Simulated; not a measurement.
# AlBGeH₆: one molecule under many settings

How do the results and run time of AlBGeH₆ respond when the settings are drawn wide?

Computed with an electronic-structure code, Gaussian basis. Level: the settings change from run to run.

### Step 1. The relaxed structure

An earlier PBE0-D4 in a triple-zeta def2 set relaxation fixed the geometry.

SMILES `[AlH2][BH][GeH3]`, 9 atoms, charge 0, spin multiplicity 1.

Atoms are counted from 1 here; the program's logs count them from 0.

Bond lengths: Al1–B2 2.104 Å, Al1–H4 1.592 Å, Al1–H5 1.593 Å, B2–Ge3 2.064 Å, B2–H6 1.200 Å, Ge3–H7 1.545 Å, Ge3–H8 1.541 Å, Ge3–H9 1.541 Å. Angles: B2–Al1–H4 120.8°, B2–Al1–H5 120.3°, H4–Al1–H5 118.9°, Al1–B2–Ge3 123.9°, Al1–B2–H6 123.2°, Ge3–B2–H6 112.9°, B2–Ge3–H7 107.4°, B2–Ge3–H8 114.9°, B2–Ge3–H9 112.1°, H7–Ge3–H8 107.0°, H7–Ge3–H9 107.3°, H8–Ge3–H9 107.6°.

### Step 2. B97M-V/def2-mTZVP

Contents of in.yaml:

```yaml
crystal:
  periodic: [false, false, false]
  atoms:
    - {symbol: Al, position_ang: [-0.978835, 1.068052, -1.488032]}
    - {symbol: B, position_ang: [0.506348, 0.656819, -0.055801]}
    - {symbol: Ge, position_ang: [0.525733, -1.032842, 1.128809]}
    - {symbol: H, position_ang: [-0.859949, 0.500576, -2.971230]}
    - {symbol: H, position_ang: [-2.275970, 1.899782, -1.084817]}
    - {symbol: H, position_ang: [1.448818, 1.374122, 0.138180]}
    - {symbol: H, position_ang: [1.678098, -1.933596, 0.632070]}
    - {symbol: H, position_ang: [-0.762683, -1.877485, 1.076069]}
    - {symbol: H, position_ang: [0.807041, -0.701630, 2.607752]}
basis:
  gaussian: {orbitals: def2-mTZVP}
hamiltonian: {xc: {name: B97M-V}}
output: {forces: true}
```

Started as:

```bash
$ dft run in.yaml --threads 2 --pin off --events-out ev --progress --plain --max-ram 4352MiB
```

Output, shortened:

```text
Functional definition: B97M-V
  name "B97M-V"
  cite "Mardirossian & Head-Gordon, J. Chem. Phys. 142, 074111 (2015) doi:10.1063/1.4907719"
  cite "Becke, J. Chem. Phys. 107, 8554 (1997) doi:10.1063/1.475007"
  cite "Vydrov & Van Voorhis, J. Chem. Phys. 133, 244103 (2010) doi:10.1063/1.3521275"
  # Of w^i u^j: cxij and so on, Table III.
[...]
  gx(w, u) = cx00 + cx01*u + cx02*u^2 + (cx10 + cx11*u)*w
  gss(w, u) = css00 + css02*u^2 + css10*w + (css32*w^3 + css42*w^4)*u^2
  gos(w, u) = cos00 + cos01*u + cos03*u^3 + cos10*w + cos32*w^3*u^2
[...]
      + integral(e_c_pw_mod_opposite_spin*gos(b97_w_opposite, b97_u_opposite)) + vv10(b, c)
1012 factors; their error is unknown
[...]
mean field -63875.72874866 eV, -2347.3897349892 hartree, gradient 3.2e-6 eV, S^2 0.000000; 0 other end points of the search recorded, 0 dependent functions left out
[...]
reference -63875.72882315 eV, -2347.3897377269 hartree; 28, 28 occupied and 67, 67 virtual orbitals, 1012 factors
Total energy: -63875.72882315 eV, -2347.3897377269 hartree
Atom 0 at    -0.978835     1.068052    -1.488032 Å, force     0.087625     0.016801     0.051322 eV/Å
Atom 1 at     0.506348     0.656819    -0.055801 Å, force    -0.058569    -0.023906    -0.026722 eV/Å
Atom 2 at     0.525733    -1.032842     1.128809 Å, force     0.005091     0.112096    -0.058713 eV/Å
Atom 3 at    -0.859949     0.500576    -2.971230 Å, force    -0.017867     0.004244     0.005134 eV/Å
Atom 4 at    -2.275970     1.899782    -1.084817 Å, force    -0.001902    -0.010744    -0.014360 eV/Å
Atom 5 at     1.448818     1.374122     0.138180 Å, force    -0.026685    -0.007902    -0.016203 eV/Å
Atom 6 at     1.678098    -1.933596     0.632070 Å, force     0.047997    -0.049039    -0.015454 eV/Å
Atom 7 at    -0.762683    -1.877485     1.076069 Å, force    -0.046648    -0.040650     0.003789 eV/Å
Atom 8 at     0.807041    -0.701630     2.607752 Å, force     0.010958    -0.000901     0.071207 eV/Å
Dipole moment:     0.094291     0.098441     0.013994 e Å
```

Run time: 8.5 s. Hardware: 2 threads of Arm Neoverse V1, shared host.

Largest force 0.127 eV/Å, dipole 0.66 D.

### Step 3. rPW86-PBE/6-31G*

Options: charge +1, multiplicity 2, restricted open-shell orbitals.

in.yaml: that of step 2 with these lines changed.

```diff
@@ -13,4 +13,6 @@
 basis:
-  gaussian: {orbitals: def2-mTZVP}
-hamiltonian: {xc: {name: B97M-V}}
+  gaussian: {orbitals: "6-31G*"}
+total_charge: 1
+magnetization: {spin_polarized: false, initial_magnetization: 1}
+hamiltonian: {xc: {name: rPW86-PBE}}
 output: {forces: true}
```

Launched as before.

Output, shortened:

```text
Functional definition: rPW86-PBE
  name "rPW86-PBE"
  cite "Murray, Lee & Langreth, J. Chem. Theory Comput. 5, 2754 (2009) doi:10.1021/ct900365q"
  cite "Perdew, Burke & Ernzerhof, Phys. Rev. Lett. 77, 3865 (1996) doi:10.1103/PhysRevLett.77.3865"
  parent pbe
[...]
980 factors; their error is unknown
[...]
mean field -63901.72269790 eV, -2348.3449950046 hartree, gradient 3.9e-5 eV, S^2 0.750000; 7 other end points of the search recorded, 0 dependent functions left out
[...]
reference -63901.72282668 eV, -2348.3449997369 hartree; 28, 27 occupied and 53, 54 virtual orbitals, 980 factors
Total energy: -63901.72282668 eV, -2348.3449997369 hartree
Atom 0 at    -0.978835     1.068052    -1.488032 Å, force    -1.393403     0.067558    -1.093887 eV/Å
Atom 1 at     0.506348     0.656819    -0.055801 Å, force     1.688891     0.373366     0.994880 eV/Å
Atom 2 at     0.525733    -1.032842     1.128809 Å, force    -0.919374    -1.436964     0.310821 eV/Å
Atom 3 at    -0.859949     0.500576    -2.971230 Å, force     0.484553    -0.188645     0.064746 eV/Å
Atom 4 at    -2.275970     1.899782    -1.084817 Å, force     0.174758     0.119627     0.478663 eV/Å
Atom 5 at     1.448818     1.374122     0.138180 Å, force    -0.234934     0.314339    -0.400756 eV/Å
Atom 6 at     1.678098    -1.933596     0.632070 Å, force     0.272322     0.148567    -0.445763 eV/Å
Atom 7 at    -0.762683    -1.877485     1.076069 Å, force    -0.102466    -0.012273    -0.051598 eV/Å
Atom 8 at     0.807041    -0.701630     2.607752 Å, force     0.029652     0.614426     0.142895 eV/Å
Dipole moment:    -0.143268     0.631029    -0.554413 e Å
```

Wall time 14 s (2 threads of Arm Neoverse V1, shared host).

Largest force 1.995 eV/Å.

### Step 4. wB97/def2-mTZVP

Set apart from the defaults: finite nuclei.

in.yaml: that of step 3 with these lines changed.

```diff
@@ -13,6 +13,4 @@
 basis:
-  gaussian: {orbitals: "6-31G*"}
-total_charge: 1
-magnetization: {spin_polarized: false, initial_magnetization: 1}
-hamiltonian: {xc: {name: rPW86-PBE}}
+  gaussian: {orbitals: def2-mTZVP, nuclear_model: gaussian}
+hamiltonian: {xc: {name: wB97}}
 output: {forces: true}
```

Same command.

Output, shortened:

```text
Functional definition: wB97
  name "wB97"
  cite "Chai & Head-Gordon, J. Chem. Phys. 128, 084106 (2008) doi:10.1063/1.2834918"
  cite "Becke, J. Chem. Phys. 107, 8554 (1997) doi:10.1063/1.475007"
[...]
  # The coefficients of nought are those of the uniform gas.
[...]
      + integral(e_c_pw_opposite_spin*poly(b97_u_opposite, 1, cos1, cos2, cos3, cos4))
1012 factors; their error is unknown
377 factors; integrals over basis functions are off by at most 1.3e-5 eV
[...]
mean field -63890.75553271 eV, -2347.9419591177 hartree, gradient 5.9e-5 eV, S^2 0.000000; 0 other end points of the search recorded, 0 dependent functions left out
[...]
reference -63890.75551922 eV, -2347.9419586220 hartree; 28, 28 occupied and 67, 67 virtual orbitals, 1012 factors
Total energy: -63890.75551922 eV, -2347.9419586220 hartree
Atom 0 at    -0.978835     1.068052    -1.488032 Å, force    -0.125598     0.042812    -0.126259 eV/Å
Atom 1 at     0.506348     0.656819    -0.055801 Å, force     0.055567    -0.025468     0.085307 eV/Å
Atom 2 at     0.525733    -1.032842     1.128809 Å, force     0.089859    -0.102316     0.074112 eV/Å
Atom 3 at    -0.859949     0.500576    -2.971230 Å, force    -0.003650     0.033152     0.071152 eV/Å
Atom 4 at    -2.275970     1.899782    -1.084817 Å, force     0.066368    -0.036253    -0.022601 eV/Å
Atom 5 at     1.448818     1.374122     0.138180 Å, force    -0.021989     0.004982    -0.022535 eV/Å
Atom 6 at     1.678098    -1.933596     0.632070 Å, force    -0.085236     0.051753     0.037101 eV/Å
Atom 7 at    -0.762683    -1.877485     1.076069 Å, force     0.054829     0.049788     0.000232 eV/Å
Atom 8 at     0.807041    -0.701630     2.607752 Å, force    -0.030150    -0.018450    -0.096508 eV/Å
Dipole moment:     0.079775     0.123418    -0.010536 e Å
```

Wall time 5.5 s (2 threads of Arm Neoverse V1, shared host).

Largest force 0.183 eV/Å, dipole 0.71 D.

### Step 5. PBE0-DH/aug-pcseg-2

in.yaml: that of step 4 with these lines changed.

```diff
@@ -13,4 +13,3 @@
 basis:
-  gaussian: {orbitals: def2-mTZVP, nuclear_model: gaussian}
-hamiltonian: {xc: {name: wB97}}
-output: {forces: true}
+  gaussian: {orbitals: aug-pcseg-2}
+hamiltonian: {xc: {name: PBE0-DH}}
```

Launched as before.

Output, shortened:

```text
Functional definition: PBE0-DH
  name "PBE0-DH"
  cite "Brémond & Adamo, J. Chem. Phys. 135, 024106 (2011) doi:10.1063/1.3604569"
  cite "Perdew, Burke & Ernzerhof, Phys. Rev. Lett. 77, 3865 (1996) doi:10.1103/PhysRevLett.77.3865"
[...]
1775 factors; integrals over basis functions are off by at most 6.2e-4 eV
[...]
mean field -63871.84813418 eV, -2347.2471250376 hartree, gradient 7.7e-6 eV, S^2 0.000000; 0 other end points of the search recorded, 0 dependent functions left out
15 core orbitals not correlated: weight in the atoms' cores, before any rotation towards them, 1.000 or more for the frozen orbitals, at most 0.000 for the correlated occupied ones
reference -63871.84816625 eV, -2347.2471262160 hartree; 13, 13 occupied and 265, 265 virtual orbitals, 1775 factors
second order -13.13525383 eV of doubles, -0.00000000 eV of singles
Total energy: -63873.49007298 eV, -2347.3074651754 hartree
```

Run time: 21 s. Hardware: 2 threads of Arm Neoverse V1, shared host; peak memory 1 GiB.

### Step 6. B97M-V/def2-mTZVPP

Options: unrestricted orbitals, atoms shaken by 0.15 Å.

Contents of in.yaml:

```yaml
crystal:
  periodic: [false, false, false]
  atoms:
    - {symbol: Al, position_ang: [-1.207122, 1.074865, -1.466395]}
    - {symbol: B, position_ang: [0.535047, 0.698603, -0.159406]}
    - {symbol: Ge, position_ang: [0.362707, -1.037633, 0.997572]}
    - {symbol: H, position_ang: [-0.856855, 0.756055, -2.727215]}
    - {symbol: H, position_ang: [-2.197813, 1.849568, -1.073622]}
    - {symbol: H, position_ang: [1.218736, 1.304643, 0.502391]}
    - {symbol: H, position_ang: [1.603732, -1.964840, 0.563401]}
    - {symbol: H, position_ang: [-0.732092, -1.988905, 1.017591]}
    - {symbol: H, position_ang: [0.876483, -0.537391, 2.694104]}
basis:
  gaussian: {orbitals: def2-mTZVPP}
magnetization: {spin_polarized: true, initial_magnetization: 0}
hamiltonian: {xc: {name: B97M-V}}
output: {forces: true}
```

Same command.

Output, shortened:

```text
Functional definition: B97M-V
  name "B97M-V"
  cite "Mardirossian & Head-Gordon, J. Chem. Phys. 142, 074111 (2015) doi:10.1063/1.4907719"
  cite "Becke, J. Chem. Phys. 107, 8554 (1997) doi:10.1063/1.475007"
  cite "Vydrov & Van Voorhis, J. Chem. Phys. 133, 244103 (2010) doi:10.1063/1.3521275"
  # Of w^i u^j: cxij and so on, Table III.
[...]
  gx(w, u) = cx00 + cx01*u + cx02*u^2 + (cx10 + cx11*u)*w
  gss(w, u) = css00 + css02*u^2 + css10*w + (css32*w^3 + css42*w^4)*u^2
  gos(w, u) = cos00 + cos01*u + cos03*u^3 + cos10*w + cos32*w^3*u^2
[...]
      + integral(e_c_pw_mod_opposite_spin*gos(b97_w_opposite, b97_u_opposite)) + vv10(b, c)
1096 factors; their error is unknown
[...]
mean field -63873.37122060 eV, -2347.3030974309 hartree, gradient 5.6e-5 eV, S^2 0.000000; 1 other end points of the search recorded, 0 dependent functions left out
[...]
Total energy: -63873.37129548 eV, -2347.3031001829 hartree
Atom 0 at    -1.207122     1.074865    -1.466395 Å, force     5.364311    -1.741618     3.008638 eV/Å
Atom 1 at     0.535047     0.698603    -0.159406 Å, force    -3.268215    -1.158748    -0.146762 eV/Å
Atom 2 at     0.362707    -1.037633     0.997572 Å, force     3.436227     1.202602     1.714606 eV/Å
Atom 3 at    -0.856855     0.756055    -2.727215 Å, force     0.715140    -1.450082    -4.989037 eV/Å
Atom 4 at    -2.197813     1.849568    -1.073622 Å, force    -4.855590     3.234894     1.920568 eV/Å
Atom 5 at     1.218736     1.304643     0.502391 Å, force     1.603096     1.172838     0.374039 eV/Å
Atom 6 at     1.603732    -1.964840     0.563401 Å, force    -0.527811     0.441754     0.212226 eV/Å
Atom 7 at    -0.732092    -1.988905     1.017591 Å, force    -1.526480    -0.901072     0.099619 eV/Å
Atom 8 at     0.876483    -0.537391     2.694104 Å, force    -0.940678    -0.800568    -2.193896 eV/Å
Dipole moment:    -0.309106     0.031277    -0.233993 e Å
```

Wall time 14 s (2 threads of Arm Neoverse V1, shared host).

Largest force 6.392 eV/Å, dipole 1.87 D, ⟨S²⟩ 0.000.

### Step 7. SVWN5/def2-SVP

Options: the search for lower states set to full.

Contents of in.yaml:

```yaml
crystal:
  periodic: [false, false, false]
  atoms:
    - {symbol: Al, position_ang: [-0.978835, 1.068052, -1.488032]}
    - {symbol: B, position_ang: [0.506348, 0.656819, -0.055801]}
    - {symbol: Ge, position_ang: [0.525733, -1.032842, 1.128809]}
    - {symbol: H, position_ang: [-0.859949, 0.500576, -2.971230]}
    - {symbol: H, position_ang: [-2.275970, 1.899782, -1.084817]}
    - {symbol: H, position_ang: [1.448818, 1.374122, 0.138180]}
    - {symbol: H, position_ang: [1.678098, -1.933596, 0.632070]}
    - {symbol: H, position_ang: [-0.762683, -1.877485, 1.076069]}
    - {symbol: H, position_ang: [0.807041, -0.701630, 2.607752]}
basis:
  gaussian: {orbitals: def2-SVP}
hamiltonian: {xc: {name: SVWN5}}
scf: {lower_state_search: full}
```

Launched as before.

Output:

```text
Functional definition: SVWN5
  name "SVWN5"
  cite "Dirac, Proc. Camb. Phil. Soc. 26, 376 (1930) doi:10.1017/S0305004100016108"
  cite "Slater, Phys. Rev. 81, 385 (1951) doi:10.1103/PhysRev.81.385"
  cite "Vosko, Wilk & Nusair, Can. J. Phys. 58, 1200 (1980) doi:10.1139/p80-159"
  exchange = slater_x
  correlation = vwn5_c
1046 factors; their error is unknown
mean field evaluation 1: about -63750.6872 eV, gradient 3.2e1 eV
mean field evaluation 2: about -63750.4139 eV, gradient 3.5e1 eV
mean field evaluation 4: about -63753.5263 eV, gradient 1.9e0 eV
mean field evaluation 8: about -63753.5376 eV, gradient 2.4e-2 eV
mean field evaluation 16: about -63750.6315 eV, gradient 3.2e1 eV
mean field -63753.48279453 eV, -2342.8972790363 hartree, gradient 6.1e-5 eV, S^2 0.000000; 0 other end points of the search recorded, 0 dependent functions left out
reference -63753.48283663 eV, -2342.8972805834 hartree; 28, 28 occupied and 66, 66 virtual orbitals, 1046 factors
Total energy: -63753.48283663 eV, -2342.8972805834 hartree
```

Run time: 0.8 s. Hardware: 2 threads of Arm Neoverse V1, shared host.

### Step 8. RPBE/aug-cc-pVTZ

Options: finite nuclei, D3(BJ) with three-body dispersion.

in.yaml: that of step 7 with these lines changed.

```diff
@@ -13,4 +13,3 @@
 basis:
-  gaussian: {orbitals: def2-SVP}
-hamiltonian: {xc: {name: SVWN5}}
-scf: {lower_state_search: full}
+  gaussian: {orbitals: aug-cc-pVTZ, nuclear_model: gaussian}
+hamiltonian: {xc: {name: RPBE}, dispersion: d3bjatm}
```

Same command.

Output:

```text
Functional definition: RPBE
  name "RPBE"
  cite "Hammer, Hansen & Nørskov, Phys. Rev. B 59, 7413 (1999) doi:10.1103/PhysRevB.59.7413"
  cite "Perdew, Burke & Ernzerhof, Phys. Rev. Lett. 77, 3865 (1996) doi:10.1103/PhysRevLett.77.3865"
  parameter kappa = 0.804
  parameter beta = 0.06672455060314922
  exchange = rpbe_x(kappa = kappa, mu = beta*pi^2/3)
  correlation = pbe_c(beta = beta)
1406 factors; their error is unknown
mean field evaluation 1: about -63881.6671 eV, gradient 3.5e1 eV
mean field evaluation 2: about -63881.0835 eV, gradient 3.5e1 eV
mean field evaluation 4: about -63885.3883 eV, gradient 1.9e0 eV
mean field evaluation 8: about -63885.3975 eV, gradient 3.6e-2 eV
mean field evaluation 16: about -63885.3710 eV, gradient 8.4e-5 eV
mean field -63885.37104030 eV, -2347.7440826711 hartree, gradient 3.3e-5 eV, S^2 0.000000; 0 other end points of the search recorded, 0 dependent functions left out
reference -63885.37111645 eV, -2347.7440854699 hartree; 28, 28 occupied and 265, 265 virtual orbitals, 1406 factors
Total energy: -63886.38499336 eV, -2347.7813447591 hartree
```

It took 8 s on 2 threads of Arm Neoverse V1, shared host.

### Step 9. PBE/6-31G*

Options: D4 dispersion, the search for lower states set to off.

in.yaml: that of step 8 with these lines changed.

```diff
@@ -13,3 +13,5 @@
 basis:
-  gaussian: {orbitals: aug-cc-pVTZ, nuclear_model: gaussian}
-hamiltonian: {xc: {name: RPBE}, dispersion: d3bjatm}
+  gaussian: {orbitals: "6-31G*"}
+hamiltonian: {xc: {name: PBE}, dispersion: d4}
+scf: {lower_state_search: off}
+output: {forces: true}
```

The command is unchanged.

Output, shortened:

```text
Functional definition: PBE
  name "PBE"
  cite "Perdew, Burke & Ernzerhof, Phys. Rev. Lett. 77, 3865 (1996) doi:10.1103/PhysRevLett.77.3865"
  parent pbe
[...]
980 factors; their error is unknown
[...]
mean field -63865.08838509 eV, -2346.9987088404 hartree, gradient 3.5e-6 eV, S^2 0.000000; 0 other end points of the search recorded, 0 dependent functions left out
[...]
reference -63865.08844014 eV, -2346.9987108632 hartree; 28, 28 occupied and 53, 53 virtual orbitals, 980 factors
Total energy: -63865.24309184 eV, -2347.0043942086 hartree
Atom 0 at    -0.978835     1.068052    -1.488032 Å, force     0.167432    -0.052760     0.162876 eV/Å
Atom 1 at     0.506348     0.656819    -0.055801 Å, force    -0.116571    -0.052176    -0.058901 eV/Å
Atom 2 at     0.525733    -1.032842     1.128809 Å, force    -0.112716     0.219331    -0.166248 eV/Å
Atom 3 at    -0.859949     0.500576    -2.971230 Å, force     0.000697    -0.082246    -0.232836 eV/Å
Atom 4 at    -2.275970     1.899782    -1.084817 Å, force    -0.207401     0.123646     0.046324 eV/Å
Atom 5 at     1.448818     1.374122     0.138180 Å, force     0.186532     0.125664     0.051498 eV/Å
Atom 6 at     1.678098    -1.933596     0.632070 Å, force     0.191845    -0.154658    -0.056926 eV/Å
Atom 7 at    -0.762683    -1.877485     1.076069 Å, force    -0.178951    -0.157864     0.009289 eV/Å
Atom 8 at     0.807041    -0.701630     2.607752 Å, force     0.069134     0.031063     0.244923 eV/Å
Dipole moment:     0.082843     0.086077     0.003550 e Å
Checks for a lower state left out: stability, starts, cluster_reference, orbital_swaps, neighbouring_geometries, increment
```

Wall time 1.1 s (2 threads of Arm Neoverse V1, shared host).

Largest force 0.297 eV/Å, dipole 0.57 D.

### Step 10. r2SCAN/def2-TZVPP

Options: atoms shaken by 0.15 Å, D4 dispersion, high accuracy.

Contents of in.yaml:

```yaml
crystal:
  periodic: [false, false, false]
  atoms:
    - {symbol: Al, position_ang: [-1.146434, 1.002253, -1.563649]}
    - {symbol: B, position_ang: [0.549921, 0.717205, 0.034202]}
    - {symbol: Ge, position_ang: [0.839255, -0.946780, 1.129992]}
    - {symbol: H, position_ang: [-0.812248, 0.537975, -2.859925]}
    - {symbol: H, position_ang: [-1.989439, 1.555046, -1.103834]}
    - {symbol: H, position_ang: [1.588546, 1.379684, 0.003006]}
    - {symbol: H, position_ang: [1.715166, -2.100140, 0.801140]}
    - {symbol: H, position_ang: [-0.688848, -2.219924, 1.018611]}
    - {symbol: H, position_ang: [0.889676, -0.627081, 2.610693]}
basis:
  gaussian: {orbitals: def2-TZVPP}
hamiltonian: {xc: {name: r2SCAN}, dispersion: d4}
accuracy: high
output: {forces: true}
```

The command is unchanged.

Output, shortened:

```text
Functional definition: r2SCAN
  name "r2SCAN"
  cite "Furness, Kaplan, Ning, Perdew & Sun, J. Phys. Chem. Lett. 11, 8208 (2020) doi:10.1021/acs.jpclett.0c02405"
  cite "Furness, Kaplan, Ning, Perdew & Sun, J. Phys. Chem. Lett. 11, 9248 (2020) doi:10.1021/acs.jpclett.0c03077"
  parent r2scan
[...]
3496 factors; integrals over basis functions are off by at most 2.5e-8 eV
[...]
mean field -63881.12684711 eV, -2347.5881114483 hartree, gradient 9.6e-8 eV, S^2 0.000000; 0 other end points of the search recorded, 0 dependent functions left out
[...]
reference -63881.12684820 eV, -2347.5881114884 hartree; 28, 28 occupied and 177, 177 virtual orbitals, 3496 factors
Total energy: -63881.16875622 eV, -2347.5896515796 hartree
Atom 0 at    -1.146434     1.002253    -1.563649 Å, force    14.660660    -7.980017    -2.764370 eV/Å
Atom 1 at     0.549921     0.717205     0.034202 Å, force     0.165196     0.227020    -2.068021 eV/Å
Atom 2 at     0.839255    -0.946780     1.129992 Å, force    -3.238139    -1.936841     0.191445 eV/Å
Atom 3 at    -0.812248     0.537975    -2.859925 Å, force     0.517931    -1.046377    -2.942189 eV/Å
Atom 4 at    -1.989439     1.555046    -1.103834 Å, force   -14.345238     9.051833     7.013999 eV/Å
Atom 5 at     1.588546     1.379684     0.003006 Å, force    -0.673603    -0.010151     0.224882 eV/Å
Atom 6 at     1.715166    -2.100140     0.801140 Å, force     1.034084    -0.220734    -0.290555 eV/Å
Atom 7 at    -0.688848    -2.219924     1.018611 Å, force     1.757222     1.918442     0.216398 eV/Å
Atom 8 at     0.889676    -0.627081     2.610693 Å, force     0.121886    -0.003174     0.418412 eV/Å
Dipole moment:    -0.036292     0.422053    -0.305494 e Å
```

It took 31 s on 2 threads of Arm Neoverse V1, shared host; peak memory 0.98 GiB.

Largest force 18.355 eV/Å, dipole 2.51 D.

### Step 11. The runs in one table

```tsv
level	charge	multiplicity	geometry	functions	energy (eV)	time
B97M-V/def2-mTZVP	0	1	relaxed	95	-63875.729	8.5 s
rPW86-PBE/6-31G*	1	2	relaxed	81	-63901.723	14 s
wB97/def2-mTZVP	0	1	relaxed	95	-63890.756	5.5 s
PBE0-DH/aug-pcseg-2	0	1	relaxed	293	-63873.490	21 s
B97M-V/def2-mTZVPP	0	1	shaken	107	-63873.371	14 s
SVWN5/def2-SVP	0	1	relaxed	94	-63753.483	0.8 s
RPBE/aug-cc-pVTZ	0	1	relaxed	293	-63886.385	8 s
PBE/6-31G*	0	1	relaxed	81	-63865.243	1.1 s
r2SCAN/def2-TZVPP	0	1	shaken	205	-63881.169	31 s
```

### Step 12. Outcome

| quantity | value |
| --- | --- |
| runs | 9 |
| quickest | SVWN5/def2-SVP, 0.8 s |
| slowest | r2SCAN/def2-TZVPP, 31 s |
| spread of total energies, same state and geometry | 137.3 eV |
| dipole, same state and geometry | 0.57 to 0.71 D |

What this shows: Run time spans a factor of 39, from SVWN5/def2-SVP to r2SCAN/def2-TZVPP. The jobs differ in tasks and options as well as level. The totals spread over 137 eV; they can't be compared across methods or bases. At the PBE0-D4/def2-TZVP geometry and in the same state, runs without warnings or point charges leave forces up to 0.30 eV/Å (PBE/6-31G*), against 18.4 eV/Å where the atoms were moved. At that geometry and state the dipole changes by 23 % between the lowest and highest value.
